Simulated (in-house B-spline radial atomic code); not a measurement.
**Sg⁷⁵⁺: ionisation energy by several methods**

Wanted: one ionisation energy, Sg⁷⁵⁺ to configuration [Ar] 3d10 4s2, up the ladder of functionals.

Program: in-house B-spline radial atomic code version 1. Level of theory: scalar-relativistic (X2C), several functionals, spin-polarised; spherical all-electron atom at the radial basis limit. These are calculated values, not measurements, unless marked.

## 1. The system

```
element       : seaborgium (Z = 106)
charge        : +75
electrons     : 31
configuration : [Ar] 3d10 4s2 4p1
nucleus       : Fermi, rms radius 5.967 fm
```

Outer shells as boxes (Hund's rule):

[Ar] 3d10 4s2 4p1
```
[Ar] core
3d [↑↓][↑↓][↑↓][↑↓][↑↓]
4s [↑↓]
4p [↑ ][  ][  ]
```

Where spins are not typed, each open shell is filled with up spins first.

## 2. AM05, a GGA

Settings, as recorded:

```ini
Z = 106
electrons = 31.0
configuration = [Ar] 3d10 4s2 4p1
hamiltonian = x2c
method = am05
spin_polarised = True
nucleus = fermi
rms_radius = 5.966643181944908
mass_number = 269
atomic_mass = 269.128495
speed_of_light = 137.035999084
```

Main fields of the result record, rounded:

```text
status: converged
scf [iteration, energy, orbital gradient]:
  - [1, -34880.0636494, 14.0]
  - [2, -35013.6850215, 1.75]
  - [3, -35015.8118553, 0.756]
  - [4, -35016.2097586, 0.326]
  - [5, -35016.2985696, 0.0448]
  - [6, -35016.3003743, 0.000227]
  - [7, -35016.3003743, 4.73e-07]
energy [hartree]: {"total": -35016.3003743, "kinetic": 48964.1960065, "nuclear": -88503.7805942, "coulomb": 4930.61681301, "xc": -407.332599619}
orbitals [hartree, bohr; first row names the columns]:
  - ["name", "occ", "eps", "<r>", "<r^2>", "<1/r>", "r_max"]
  - ["1s up", 1.0, -6246.2182, 0.0098482, 0.00014521, 198.67, 0.004938]
  - ["1s down", 1.0, -6246.1363, 0.0098481, 0.0001452, 198.67, 0.0049379]
  - ["2s up", 1.0, -1391.2707, 0.04432, 0.0024073, 49.065, 0.037853]
  - ["2s down", 1.0, -1391.222, 0.04432, 0.0024073, 49.064, 0.037854]
  - ["2p up", 3.0, -1140.8723, 0.043416, 0.0023361, 30.334, 0.033124]
  - ["2p down", 3.0, -1140.8031, 0.043417, 0.0023361, 30.333, 0.033126]
  - ["3s up", 1.0, -499.01877, 0.1156, 0.015458, 17.057, 0.10863]
  - ["3s down", 1.0, -498.95557, 0.11559, 0.015455, 17.058, 0.10863]
  - ["3p up", 3.0, -430.25049, 0.12157, 0.017256, 12.139, 0.11365]
  - ["3p down", 3.0, -430.17625, 0.12155, 0.017249, 12.141, 0.11366]
  - ["3d up", 5.0, -380.22064, 0.11223, 0.014633, 10.613, 0.093705]
  - ["3d down", 5.0, -380.1527, 0.11221, 0.014625, 10.614, 0.093706]
  - ["4s up", 1.0, -247.32424, 0.22941, 0.059575, 7.9588, 0.22896]
  - ["4s down", 1.0, -246.93215, 0.22932, 0.059537, 7.9667, 0.2288]
  - ["4p up", 1.0, -221.49515, 0.24342, 0.067463, 6.184, 0.24428]
sum_r [bohr^k]: {"-1": 912.6668, "1": 3.15373, "2": 0.4864158}
radius_at_0.001 [bohr]: 0.614
radius_enclosing [bohr]: {"0.5": 0.09024, "0.9": 0.1959, "0.99": 0.329}
slater [hartree]:
  F0(4s up,4s up): 3.9077
  F0(4s up,4s down): 3.9086
  F0(4s up,4p up): 3.7867
  G1(4s up,4p up): 2.466
  F0(4s down,4s down): 3.9094
  F0(4s down,4p up): 3.7875
  F0(4p up,4p up): 3.6839
  F2(4p up,4p up): 1.8738
ionisation_energy [hartree]: 223.120656
```

Wall time 0.2 s (1 thread, shared host).

The run also solves the next ion with the same method; the record keeps the difference, ionisation_energy. radius_at_0.001 is where the density falls to 0.001 electrons per bohr³.

Radial density 4πr²n(r) and outer radial functions P(r) = rR(r):

```
r (bohr)      4πr²n  4s down    4p up
0.000945      80.13   0.7418   0.0365
 0.00135      105.7   0.8408   0.0578
 0.00193      134.0   0.9263   0.0922
 0.00277      161.1   0.9765   0.1483
 0.00396      179.1   0.9564   0.2360
 0.00566      180.1   0.8212   0.3698
 0.00810      161.7   0.5205   0.5628
  0.0116      138.5   0.0300   0.8111
  0.0166      142.1  -0.5829   1.0618
  0.0237      184.2  -1.0795   1.1710
  0.0339      212.1  -1.0468   0.8942
  0.0486      173.9  -0.1411   0.0249
  0.0695      155.1   1.1990  -1.1384
  0.0994      184.8   1.4674  -1.4874
   0.142      118.5  -0.3423  -0.0207
   0.203      40.77  -2.3496   2.0498
   0.291      13.38  -1.9640   2.1207
   0.416      1.131  -0.5440   0.7302
   0.596   0.008166  -0.0400   0.0706
   0.852  2.139e-06  -0.0005   0.0013
```

On the record's full grid the radial density has clear maxima near r = 0.0047, 0.034, 0.099 bohr.

X-ray form factor of the spherical density:

```
sinθ/λ (1/Å)  f (electrons)
           0         31.000
         0.1         30.964
         0.2         30.857
         0.3         30.680
         0.4         30.436
         0.6         29.758
         0.8         28.854
           1         27.766
         1.4         25.215
         1.8         22.453
         2.5         17.855
           4         10.765
           6          6.359
```

## 3. PBE, a GGA

Changes to the settings of step 2:

```diff
@@ -4,3 +4,3 @@
 hamiltonian = x2c
-method = am05
+method = pbe,pbe
 spin_polarised = True
```

From the record:

```text
status: converged
iterations: 7
energy [hartree]: {"total": -35037.4511043, "kinetic": 49024.473104, "nuclear": -88565.1177712, "coulomb": 4931.88350092, "xc": -428.689937908}
orbitals [hartree, bohr; first row names the columns]:
  - ["name", "occ", "eps", "<r>"]
  - ["1s up", 1.0, -6251.4584, 0.0098394]
  - ["1s down", 1.0, -6251.3811, 0.0098393]
  - ["2s up", 1.0, -1392.2512, 0.044289]
  - ["2s down", 1.0, -1392.209, 0.044289]
  - ["2p up", 3.0, -1141.1428, 0.043404]
  - ["2p down", 3.0, -1141.0788, 0.043405]
  - ["3s up", 1.0, -499.35243, 0.11553]
  - ["3s down", 1.0, -499.2832, 0.11553]
  - ["3p up", 3.0, -430.38898, 0.12153]
  - ["3p down", 3.0, -430.30926, 0.12151]
  - ["3d up", 5.0, -380.27287, 0.11223]
  - ["3d down", 5.0, -380.20124, 0.1122]
  - ["4s up", 1.0, -247.39024, 0.22939]
  - ["4s down", 1.0, -247.04028, 0.22934]
  - ["4p up", 1.0, -221.51096, 0.24349]
sum_r [bohr^k]: {"-1": 913.4158, "1": 3.153219, "2": 0.4863136}
ionisation_energy [hartree]: 223.155272
```

Wall time 0.19 s (1 thread, shared host).

## 4. TPSS, a meta-GGA

Changes to the settings of step 3:

```diff
@@ -4,3 +4,3 @@
 hamiltonian = x2c
-method = pbe,pbe
+method = tpss,tpss
 spin_polarised = True
```

From the record:

```text
status: converged
iterations: 8
energy [hartree]: {"total": -35035.7493434, "kinetic": 49012.8850312, "nuclear": -88553.2512111, "coulomb": 4931.57573736, "xc": -426.95890089}
orbitals [hartree, bohr; first row names the columns]:
  - ["name", "occ", "eps", "<r>"]
  - ["1s up", 1.0, -6253.7651, 0.0098386]
  - ["1s down", 1.0, -6253.6799, 0.0098385]
  - ["2s up", 1.0, -1392.6507, 0.044281]
  - ["2s down", 1.0, -1392.616, 0.044281]
  - ["2p up", 3.0, -1141.3541, 0.043398]
  - ["2p down", 3.0, -1141.2937, 0.043399]
  - ["3s up", 1.0, -499.63225, 0.11553]
  - ["3s down", 1.0, -499.56741, 0.11552]
  - ["3p up", 3.0, -430.56712, 0.12152]
  - ["3p down", 3.0, -430.4936, 0.1215]
  - ["3d up", 5.0, -380.2719, 0.11225]
  - ["3d down", 5.0, -380.20029, 0.11223]
  - ["4s up", 1.0, -247.38974, 0.22945]
  - ["4s down", 1.0, -246.95357, 0.22937]
  - ["4p up", 1.0, -221.49216, 0.24353]
sum_r [bohr^k]: {"-1": 913.2541, "1": 3.153485, "2": 0.4863962}
ionisation_energy [hartree]: 223.101416
```

Wall time 0.35 s (1 thread, shared host).

Meta-GGA runs start from a PBE run whose iterations are not counted.

## 5. The ladder

| method | rung | total energy (hartree) | ΔSCF (eV) | −ε highest (eV) | ΔSCF less tabulated (eV) |
| --- | --- | --- | --- | --- | --- |
| AM05 | GGA | -35016.3004 | 6071.42 | 6027.19 (4p up) | -498.58 |
| PBE | GGA | -35037.4511 | 6072.36 | 6027.62 (4p up) | -497.64 |
| TPSS | meta-GGA | -35035.7493 | 6070.90 | 6027.11 (4p up) | -499.10 |

**Reading.** Against the tabulated ionisation energy, 6570 ± 100 eV (tabulated theoretical; NIST Atomic Spectra Database), the best here is PBE (-497.64 eV) and the worst TPSS (-499.10 eV, or 7.6 %). All methods miss on the same side by much the same amount, which points to something that they share, not to the functionals. Spin-orbit coupling is left out. Open shells are averaged spherically here, while tables refer to the lowest levels.

Members of this set that are not shown: 4 used exact exchange with fractional occupations of an open shell, which is unsound here.

What each method cost (CPU seconds, one thread, shared host; runs marked * also made radial tables):

| method | CPU time | miss (eV) |
| --- | --- | --- |
| PBE | 0.19 s | -497.64 |
| AM05* | 0.2 s | -498.58 |
| TPSS | 0.35 s | -499.10 |
